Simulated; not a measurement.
# SeF₆: a spread of methods and bases

Aim: run SeF₆ under a spread of inputs, and see what each costs and gives.

The runs use an electronic-structure code, Gaussian basis; the settings change from run to run.

### 1 The geometry

The geometry comes from an earlier relaxation with PBE0-D4 in a triple-zeta def2 set; it is a stationary point, not always the lowest conformer.

SMILES `F[Se](F)(F)(F)(F)F`, 7 atoms, charge 0, spin multiplicity 1.

Atoms are counted from 1 here; the program's logs count them from 0.

Bond lengths: F1–Se2 1.689 Å, Se2–F3 1.689 Å, Se2–F4 1.689 Å, Se2–F5 1.689 Å, Se2–F6 1.689 Å, Se2–F7 1.689 Å. Angles: F1–Se2–F3 90.0°, F1–Se2–F4 90.0°, F1–Se2–F5 90.0°, F1–Se2–F6 180.0°, F1–Se2–F7 90.0°, F3–Se2–F4 90.0°, F3–Se2–F5 180.0°, F3–Se2–F6 90.0°, F3–Se2–F7 90.0°, F4–Se2–F5 90.0°, F4–Se2–F6 90.0°, F4–Se2–F7 180.0°, F5–Se2–F6 90.0°, F5–Se2–F7 90.0°, F6–Se2–F7 90.0°.

Coordinates:

```mol
F6Se
  3D, bonds by distance, orders not assigned

  7  6  0  0  0  0  0  0  0  0999 V2000
   -0.4966   -1.5877   -0.2913 F   0  0
    0.0000   -0.0000    0.0000 Se  0  0
    1.3932   -0.5755    0.7615 F   0  0
   -0.8152   -0.0163    1.4790 F   0  0
   -1.3932    0.5755   -0.7615 F   0  0
    0.4966    1.5877    0.2913 F   0  0
    0.8152    0.0163   -1.4790 F   0  0
  1  2  8  0
  2  3  8  0
  2  4  8  0
  2  5  8  0
  2  6  8  0
  2  7  8  0
M  END
```

### 2 PBEsol/ANO-RCC-VTZP

Set apart from the defaults: atoms shaken by 0.08 Å, D4 dispersion, the search for lower states set to light.

The input, in.yaml:

```yaml
crystal:
  periodic: [false, false, false]
  atoms:
    - {symbol: F, position_ang: [-0.534999, -1.656036, -0.294255]}
    - {symbol: Se, position_ang: [0.001879, -0.027965, 0.001550]}
    - {symbol: F, position_ang: [1.453840, -0.554184, 0.719724]}
    - {symbol: F, position_ang: [-0.834526, 0.038720, 1.594698]}
    - {symbol: F, position_ang: [-1.327712, 0.471109, -0.710874]}
    - {symbol: F, position_ang: [0.461394, 1.721564, 0.346117]}
    - {symbol: F, position_ang: [0.798702, -0.005707, -1.335746]}
basis:
  gaussian: {orbitals: ANO-RCC-VTZP}
hamiltonian: {xc: {name: PBEsol}, dispersion: d4}
scf: {lower_state_search: light}
output: {forces: true}
```

Started as:

```bash
> dft run in.yaml --threads 2 --pin off --events-out ev --progress --plain --max-ram 20480MiB --backend cpu
```

Standard output:

```text
Functional definition: PBEsol
  name "PBEsol"
  cite "Perdew et al., Phys. Rev. Lett. 100, 136406 (2008) doi:10.1103/PhysRevLett.100.136406"
  cite "Perdew, Burke & Ernzerhof, Phys. Rev. Lett. 77, 3865 (1996) doi:10.1103/PhysRevLett.77.3865"
  parent pbesol
  exchange = pbesol_x
  correlation = pbesol_c
1720 factors; their error is unknown
mean field evaluation 1: about -82316.0524 eV, gradient 8.0e1 eV
mean field evaluation 2: about -82283.9616 eV, gradient 1.7e2 eV
mean field evaluation 4: about -82324.5841 eV, gradient 1.2e1 eV
mean field evaluation 8: about -82324.7925 eV, gradient 1.9e-1 eV
mean field evaluation 16: about -82324.7490 eV, gradient 1.8e-3 eV
mean field -82324.74903299 eV, -3025.3787252434 hartree, gradient 6.7e-5 eV, S^2 0.000000; 0 other end points of the search recorded, 0 dependent functions left out
the calculation of the forces begins
reference -82324.74909840 eV, -3025.3787276471 hartree; 44, 44 occupied and 179, 179 virtual orbitals, 1720 factors
Total energy: -82324.80039007 eV, -3025.3806125811 hartree
Relativity: scalar
Atom 0 at    -0.534999    -1.656036    -0.294255 Å, force     0.436682     0.367724     0.551073 eV/Å
Atom 1 at     0.001879    -0.027965     0.001550 Å, force    -0.016430     0.526248     8.646993 eV/Å
Atom 2 at     1.453840    -0.554184     0.719724 Å, force     0.102949    -0.336418     0.920314 eV/Å
Atom 3 at    -0.834526     0.038720     1.594698 Å, force     0.863438    -0.504577    -1.420522 eV/Å
Atom 4 at    -1.327712     0.471109    -0.710874 Å, force    -4.157833     1.796385    -2.087424 eV/Å
Atom 5 at     0.461394     1.721564     0.346117 Å, force    -0.394801    -2.143649    -0.521690 eV/Å
Atom 6 at     0.798702    -0.005707    -1.335746 Å, force     3.165996     0.294287    -6.088744 eV/Å
Dipole moment:    -0.006689    -0.095241    -0.249395 e Å
```

It took 9 s on 2 threads of AMD EPYC 7R13, shared host.

Largest force 8.663 eV/Å, dipole 1.28 D.

### 3 r2SCAN0/def2-SVP

This run has the search for lower states set to full.

The input, in.yaml:

```yaml
crystal:
  periodic: [false, false, false]
  atoms:
    - {symbol: F, position_ang: [-0.496639, -1.587683, -0.291277]}
    - {symbol: Se, position_ang: [0.000002, -0.000001, 0.000001]}
    - {symbol: F, position_ang: [1.393225, -0.575518, 0.761537]}
    - {symbol: F, position_ang: [-0.815157, -0.016346, 1.479014]}
    - {symbol: F, position_ang: [-1.393232, 0.575519, -0.761514]}
    - {symbol: F, position_ang: [0.496642, 1.587685, 0.291256]}
    - {symbol: F, position_ang: [0.815167, 0.016335, -1.479007]}
basis:
  gaussian: {orbitals: def2-SVP}
hamiltonian: {xc: {name: r2SCAN0}}
scf: {lower_state_search: full}
output: {forces: true}
```

Launched as before.

Standard output:

```text
Functional definition: r2SCAN0
  name "r2SCAN0"
  cite "Bursch, Neugebauer, Ehlert & Grimme, J. Chem. Phys. 156, 134105 (2022) doi:10.1063/5.0086040"
  cite "Furness, Kaplan, Ning, Perdew & Sun, J. Phys. Chem. Lett. 11, 8208 (2020) doi:10.1021/acs.jpclett.0c02405"
  cite "Furness, Kaplan, Ning, Perdew & Sun, J. Phys. Chem. Lett. 11, 9248 (2020) doi:10.1021/acs.jpclett.0c03077"
  parent r2scan
  parameter a = 0.25
  parameter k0 = 0.174
  parameter k1 = 0.065
  parameter a1 = 4.9479
  exchange = (1 - a)*r2scan_x(k0 = k0, k1 = k1, a1 = a1) + a*exact_x
  correlation = r2scan_c
1073 factors; integrals over basis functions are off by at most 2.9e-4 eV
mean field evaluation 1: about -81609.2150 eV, gradient 7.2e1 eV
mean field evaluation 2: about -81609.3641 eV, gradient 7.2e1 eV
mean field evaluation 4: about -81617.6604 eV, gradient 2.7e0 eV
mean field evaluation 8: about -81617.6777 eV, gradient 1.2e-1 eV
mean field evaluation 16: about -81617.6777 eV, gradient 2.7e-5 eV
mean field -81617.67768932 eV, -2999.3943326334 hartree, gradient 1.9e-5 eV, S^2 0.000000; 0 other end points of the search recorded, 0 dependent functions left out
the calculation of the forces begins
reference -81617.67769178 eV, -2999.3943327240 hartree; 44, 44 occupied and 72, 72 virtual orbitals, 1073 factors
Total energy: -81617.67769178 eV, -2999.3943327240 hartree
Atom 0 at    -0.496639    -1.587683    -0.291277 Å, force    -0.050617    -0.161776    -0.029619 eV/Å
Atom 1 at     0.000002    -0.000001     0.000001 Å, force    -0.000010     0.000023    -0.000005 eV/Å
Atom 2 at     1.393225    -0.575518     0.761537 Å, force     0.141980    -0.058656     0.077538 eV/Å
Atom 3 at    -0.815157    -0.016346     1.479014 Å, force    -0.083081    -0.001660     0.150693 eV/Å
Atom 4 at    -1.393232     0.575519    -0.761514 Å, force    -0.141950     0.058618    -0.077626 eV/Å
Atom 5 at     0.496642     1.587685     0.291256 Å, force     0.050608     0.161764     0.029717 eV/Å
Atom 6 at     0.815167     0.016335    -1.479007 Å, force     0.083070     0.001686    -0.150699 eV/Å
Dipole moment:    -0.000000     0.000000    -0.000000 e Å
```

Wall time 4.6 s (2 threads of AMD EPYC 7R13, shared host).

Largest force 0.172 eV/Å, dipole 0.00 D.

### 4 PBEsol/cc-pVTZ

Set apart from the defaults: atoms shaken by 0.08 Å, density fitting with def2-universal-jkfit, a grid of angular degree 47, D3(BJ) dispersion, the search for lower states set to light.

The input, in.yaml:

```yaml
crystal:
  periodic: [false, false, false]
  atoms:
    - {symbol: F, position_ang: [-0.525741, -1.637297, -0.427614]}
    - {symbol: Se, position_ang: [-0.030758, 0.035401, -0.084029]}
    - {symbol: F, position_ang: [1.545559, -0.576381, 0.809080]}
    - {symbol: F, position_ang: [-0.967015, -0.247900, 1.484805]}
    - {symbol: F, position_ang: [-1.554766, 0.417044, -0.727186]}
    - {symbol: F, position_ang: [0.530493, 1.651642, 0.333443]}
    - {symbol: F, position_ang: [0.735805, 0.130298, -1.580738]}
basis:
  gaussian: {orbitals: cc-pVTZ, fitting: {mean_field: def2-universal-jkfit}, final_grid: {core_spheres: 20, valence_spheres: 16, degree: 47}}
hamiltonian: {xc: {name: PBEsol}, dispersion: d3bj}
scf: {lower_state_search: light}
output: {forces: true}
```

Launched as before.

Standard output:

```text
Functional definition: PBEsol
  name "PBEsol"
  cite "Perdew et al., Phys. Rev. Lett. 100, 136406 (2008) doi:10.1103/PhysRevLett.100.136406"
  cite "Perdew, Burke & Ernzerhof, Phys. Rev. Lett. 77, 3865 (1996) doi:10.1103/PhysRevLett.77.3865"
  parent pbesol
  exchange = pbesol_x
  correlation = pbesol_c
728 factors; integrals over basis functions are off by at most 9.0e-1 eV
mean field evaluation 1: about -81531.0350 eV, gradient 8.2e1 eV
mean field evaluation 2: about -81486.3222 eV, gradient 1.9e2 eV
mean field evaluation 4: about -81539.9945 eV, gradient 1.9e1 eV
mean field evaluation 8: about -81540.5680 eV, gradient 3.8e-1 eV
mean field evaluation 16: about -81540.5654 eV, gradient 6.0e-5 eV
mean field -81540.56538272 eV, -2996.5605076347 hartree, gradient 3.9e-5 eV, S^2 0.000000; 0 other end points of the search recorded, 0 dependent functions left out
the calculation of the forces begins
reference -81540.56540446 eV, -2996.5605084334 hartree; 44, 44 occupied and 179, 179 virtual orbitals, 728 factors
Total energy: -81540.61153897 eV, -2996.5622038456 hartree
Atom 0 at    -0.525741    -1.637297    -0.427614 Å, force     1.174005     0.978684     0.084156 eV/Å
Atom 1 at    -0.030758     0.035401    -0.084029 Å, force     0.386641    -3.207742     4.387869 eV/Å
Atom 2 at     1.545559    -0.576381     0.809080 Å, force    -2.634014     0.924385    -1.743576 eV/Å
Atom 3 at    -0.967015    -0.247900     1.484805 Å, force     1.687815     1.017088    -1.605501 eV/Å
Atom 4 at    -1.554766     0.417044    -0.727186 Å, force     0.188642     1.295180    -0.418114 eV/Å
Atom 5 at     0.530493     1.651642     0.333443 Å, force    -1.082975    -1.186235    -0.437076 eV/Å
Atom 6 at     0.735805     0.130298    -1.580738 Å, force     0.279885     0.178639    -0.267758 eV/Å
Dipole moment:    -0.023099     0.205326    -0.234921 e Å
```

It took 4.2 s on 2 threads of AMD EPYC 7R13, shared host.

Largest force 5.449 eV/Å, dipole 1.50 D.

### 5 RPA/6-31G

The input, in.yaml:

```yaml
crystal:
  periodic: [false, false, false]
  atoms:
    - {symbol: F, position_ang: [-0.496639, -1.587683, -0.291277]}
    - {symbol: Se, position_ang: [0.000002, -0.000001, 0.000001]}
    - {symbol: F, position_ang: [1.393225, -0.575518, 0.761537]}
    - {symbol: F, position_ang: [-0.815157, -0.016346, 1.479014]}
    - {symbol: F, position_ang: [-1.393232, 0.575519, -0.761514]}
    - {symbol: F, position_ang: [0.496642, 1.587685, 0.291256]}
    - {symbol: F, position_ang: [0.815167, 0.016335, -1.479007]}
basis:
  gaussian: {orbitals: 6-31G}
hamiltonian: {xc: {name: PBE0}}
correlation: {method: rpa}
```

Launched as before.

Standard output:

```text
Functional definition: PBE0
  name "PBE0"
  cite "Adamo & Barone, J. Chem. Phys. 110, 6158 (1999) doi:10.1063/1.478522"
  cite "Perdew, Burke & Ernzerhof, Phys. Rev. Lett. 77, 3865 (1996) doi:10.1103/PhysRevLett.77.3865"
  parent pbe
  parameter a = 0.25
  parameter kappa = 0.804
  parameter beta = 0.06672455060314922
  exchange = (1 - a)*pbe_x(kappa = kappa, mu = beta*pi^2/3) + a*exact_x
  correlation = pbe_c(beta = beta)
730 factors; integrals over basis functions are off by at most 1.0e-4 eV
mean field evaluation 1: about -81599.2464 eV, gradient 6.9e1 eV
mean field evaluation 2: about -81599.3174 eV, gradient 6.9e1 eV
mean field evaluation 4: about -81608.6583 eV, gradient 4.3e0 eV
mean field evaluation 8: about -81608.6990 eV, gradient 1.4e-1 eV
mean field evaluation 16: about -81608.6990 eV, gradient 6.2e-6 eV
mean field -81608.69900253 eV, -2999.0643719801 hartree, gradient 4.6e-6 eV, S^2 0.000000; 0 other end points of the search recorded, 0 dependent functions left out
15 core orbitals not correlated: weight in the atoms' cores, before any rotation towards them, 1.000 or more for the frozen orbitals, at most 0.000 for the correlated occupied ones
reference -81515.96675626 eV, -2995.6565247856 hartree; 29, 29 occupied and 39, 39 virtual orbitals, 730 factors
Total energy: -81549.59661305 eV, -2996.8923992276 hartree
```

It took 2.9 s on 2 threads of AMD EPYC 7R13, shared host.

### 6 PBE0-DH/cc-pVTZ-DK

This run has charge -1, multiplicity 2, atoms shaken by 0.08 Å.

The input, in.yaml:

```yaml
crystal:
  periodic: [false, false, false]
  atoms:
    - {symbol: F, position_ang: [-0.458851, -1.639965, -0.285470]}
    - {symbol: Se, position_ang: [-0.117765, -0.037023, -0.007069]}
    - {symbol: F, position_ang: [1.460615, -0.576388, 0.811539]}
    - {symbol: F, position_ang: [-0.854174, -0.175898, 1.523061]}
    - {symbol: F, position_ang: [-1.514323, 0.637368, -0.850056]}
    - {symbol: F, position_ang: [0.516156, 1.491259, 0.289148]}
    - {symbol: F, position_ang: [0.819765, -0.107381, -1.536003]}
basis:
  gaussian: {orbitals: cc-pVTZ-DK}
total_charge: -1
magnetization: {spin_polarized: true, initial_magnetization: 1}
hamiltonian: {xc: {name: PBE0-DH}}
```

Launched as before.

Standard output:

```text
Functional definition: PBE0-DH
  name "PBE0-DH"
  cite "Brémond & Adamo, J. Chem. Phys. 135, 024106 (2011) doi:10.1063/1.3604569"
  cite "Perdew, Burke & Ernzerhof, Phys. Rev. Lett. 77, 3865 (1996) doi:10.1103/PhysRevLett.77.3865"
  parameter a = 1/2
  parameter c = 1/8
  exchange = (1 - a)*pbe_x + a*exact_x
  correlation = (1 - c)*pbe_c + c*(mp2_os + mp2_ss)
1417 factors; integrals over basis functions are off by at most 9.3e-4 eV
mean field evaluation 1: about -82402.1575 eV, gradient 4.1e1 eV
mean field evaluation 2: about -82402.3557 eV, gradient 4.1e1 eV
mean field evaluation 4: about -82407.7404 eV, gradient 3.2e0 eV
mean field evaluation 8: about -82407.7799 eV, gradient 5.8e-1 eV
mean field evaluation 16: about -82407.7815 eV, gradient 1.1e-3 eV
mean field -82407.78145903 eV, -3028.4301106188 hartree, gradient 2.7e-6 eV, S^2 0.757166; 0 other end points of the search recorded, 0 dependent functions left out
15 core orbitals not correlated: weight in the atoms' cores, before any rotation towards them, 1.000 or more for the frozen orbitals, at most 0.000 for the correlated occupied ones
reference -82407.78146979 eV, -3028.4301110144 hartree; 30, 29 occupied and 178, 179 virtual orbitals, 1417 factors
second order -59.30219188 eV of doubles, -0.00000000 eV of singles
Total energy: -82415.19424378 eV, -3028.7025254337 hartree
Relativity: scalar
```

It took 17 s on 2 threads of AMD EPYC 7R13, shared host; peak memory 0.9 GiB.

⟨S²⟩ 0.757.

### 7 RPA/cc-pVDZ

Options: atoms shaken by 0.15 Å.

The input, in.yaml:

```yaml
crystal:
  periodic: [false, false, false]
  atoms:
    - {symbol: F, position_ang: [-0.491641, -1.414116, -0.510985]}
    - {symbol: Se, position_ang: [0.018558, -0.141691, -0.017937]}
    - {symbol: F, position_ang: [1.188131, -0.678771, 0.676016]}
    - {symbol: F, position_ang: [-0.654816, -0.156792, 1.493675]}
    - {symbol: F, position_ang: [-1.296932, 0.460189, -0.715674]}
    - {symbol: F, position_ang: [0.687774, 1.682260, 0.246236]}
    - {symbol: F, position_ang: [0.620426, -0.152622, -1.349244]}
basis:
  gaussian: {orbitals: cc-pVDZ}
hamiltonian: {xc: {name: PBE0}}
correlation: {method: rpa}
```

The command is unchanged.

Standard output:

```text
Functional definition: PBE0
  name "PBE0"
  cite "Adamo & Barone, J. Chem. Phys. 110, 6158 (1999) doi:10.1063/1.478522"
  cite "Perdew, Burke & Ernzerhof, Phys. Rev. Lett. 77, 3865 (1996) doi:10.1103/PhysRevLett.77.3865"
  parent pbe
  parameter a = 0.25
  parameter kappa = 0.804
  parameter beta = 0.06672455060314922
  exchange = (1 - a)*pbe_x(kappa = kappa, mu = beta*pi^2/3) + a*exact_x
  correlation = pbe_c(beta = beta)
1110 factors; integrals over basis functions are off by at most 2.9e-4 eV
mean field evaluation 1: about -81608.7361 eV, gradient 7.3e1 eV
mean field evaluation 2: about -81608.9246 eV, gradient 7.3e1 eV
mean field evaluation 4: about -81616.6637 eV, gradient 1.9e1 eV
mean field evaluation 8: about -81617.2568 eV, gradient 1.1e0 eV
mean field evaluation 16: about -81617.2585 eV, gradient 6.4e-5 eV
mean field -81617.25852149 eV, -2999.3789285001 hartree, gradient 2.7e-6 eV, S^2 0.000000; 0 other end points of the search recorded, 0 dependent functions left out
15 core orbitals not correlated: weight in the atoms' cores, before any rotation towards them, 1.000 or more for the frozen orbitals, at most 0.000 for the correlated occupied ones
reference -81525.80810049 eV, -2996.0181875156 hartree; 29, 29 occupied and 67, 67 virtual orbitals, 1110 factors
Total energy: -81571.50905102 eV, -2997.6976664702 hartree
```

It took 4.3 s on 2 threads of AMD EPYC 7R13, shared host.

### 8 B97M-V/def2-TZVP

Options: charge -1, multiplicity 2, restricted open-shell orbitals, high accuracy, the search for lower states set to light.

The input, in.yaml:

```yaml
crystal:
  periodic: [false, false, false]
  atoms:
    - {symbol: F, position_ang: [-0.496639, -1.587683, -0.291277]}
    - {symbol: Se, position_ang: [0.000002, -0.000001, 0.000001]}
    - {symbol: F, position_ang: [1.393225, -0.575518, 0.761537]}
    - {symbol: F, position_ang: [-0.815157, -0.016346, 1.479014]}
    - {symbol: F, position_ang: [-1.393232, 0.575519, -0.761514]}
    - {symbol: F, position_ang: [0.496642, 1.587685, 0.291256]}
    - {symbol: F, position_ang: [0.815167, 0.016335, -1.479007]}
basis:
  gaussian: {orbitals: def2-TZVP}
total_charge: -1
magnetization: {spin_polarized: false, initial_magnetization: 1}
hamiltonian: {xc: {name: B97M-V}}
accuracy: high
scf: {lower_state_search: light}
output: {forces: true}
```

The command is unchanged.

Standard output:

```text
Functional definition: B97M-V
  name "B97M-V"
  cite "Mardirossian & Head-Gordon, J. Chem. Phys. 142, 074111 (2015) doi:10.1063/1.4907719"
  cite "Becke, J. Chem. Phys. 107, 8554 (1997) doi:10.1063/1.475007"
  cite "Vydrov & Van Voorhis, J. Chem. Phys. 133, 244103 (2010) doi:10.1063/1.3521275"
  # Of w^i u^j: cxij and so on, Table III.
  parameter cx00 = 1.000
  parameter cx01 = 1.308
  parameter cx02 = 1.901
  parameter cx10 = 0.416
  parameter cx11 = 3.070
  parameter css00 = 1.000
  parameter css02 = -1.855
  parameter css10 = -5.668
  parameter css32 = -20.497
  parameter css42 = -20.364
  parameter cos00 = 1.000
  parameter cos01 = 1.573
  parameter cos03 = -6.298
  parameter cos10 = 2.535
  parameter cos32 = -6.427
  parameter b = 6.0
  parameter c = 0.01
  gx(w, u) = cx00 + cx01*u + cx02*u^2 + (cx10 + cx11*u)*w
  gss(w, u) = css00 + css02*u^2 + css10*w + (css32*w^3 + css42*w^4)*u^2
  gos(w, u) = cos00 + cos01*u + cos03*u^3 + cos10*w + cos32*w^3*u^2
  exchange = spin_sum(e_x_unif_s*gx(b97_w, b97_u_x))
  correlation = spin_sum(e_c_pw_mod_same_spin*gss(b97_w, b97_u_same))
      + integral(e_c_pw_mod_opposite_spin*gos(b97_w_opposite, b97_u_opposite)) + vv10(b, c)
3929 factors; integrals over basis functions are off by at most 8.3e-9 eV
mean field evaluation 1: about -81634.9661 eV, gradient 5.7e1 eV
mean field evaluation 2: about -81634.9731 eV, gradient 5.7e1 eV
mean field evaluation 4: about -81639.7966 eV, gradient 2.4e0 eV
mean field evaluation 8: about -81639.8039 eV, gradient 5.4e-2 eV
mean field evaluation 16: about -81639.8039 eV, gradient 3.3e-6 eV
mean field evaluation 32: about -81484.4049 eV, gradient 2.2e2 eV
mean field -81639.80386981 eV, -3000.2074547691 hartree, gradient 3.3e-8 eV, S^2 0.750000; 0 other end points of the search recorded, 0 dependent functions left out
the calculation of the forces begins
reference -81639.80387368 eV, -3000.2074549112 hartree; 45, 44 occupied and 189, 190 virtual orbitals, 3929 factors
Total energy: -81639.80387368 eV, -3000.2074549112 hartree
Atom 0 at    -0.496639    -1.587683    -0.291277 Å, force    -1.401301    -4.479733    -0.821811 eV/Å
Atom 1 at     0.000002    -0.000001     0.000001 Å, force    -0.000000     0.000001    -0.000000 eV/Å
Atom 2 at     1.393225    -0.575518     0.761537 Å, force     3.931072    -1.623857     2.148671 eV/Å
Atom 3 at    -0.815157    -0.016346     1.479014 Å, force    -2.300027    -0.046101     4.173103 eV/Å
Atom 4 at    -1.393232     0.575519    -0.761514 Å, force    -3.931063     1.623849    -2.148692 eV/Å
Atom 5 at     0.496642     1.587685     0.291256 Å, force     1.401297     4.479729     0.821835 eV/Å
Atom 6 at     0.815167     0.016335    -1.479007 Å, force     2.300023     0.046111    -4.173105 eV/Å
Dipole moment:     0.000000    -0.000000     0.000000 e Å
```

Wall time 91 s (2 threads of AMD EPYC 7R13, shared host); peak memory 2.1 GiB.

Largest force 4.765 eV/Å.

[end of part 1 of 2]
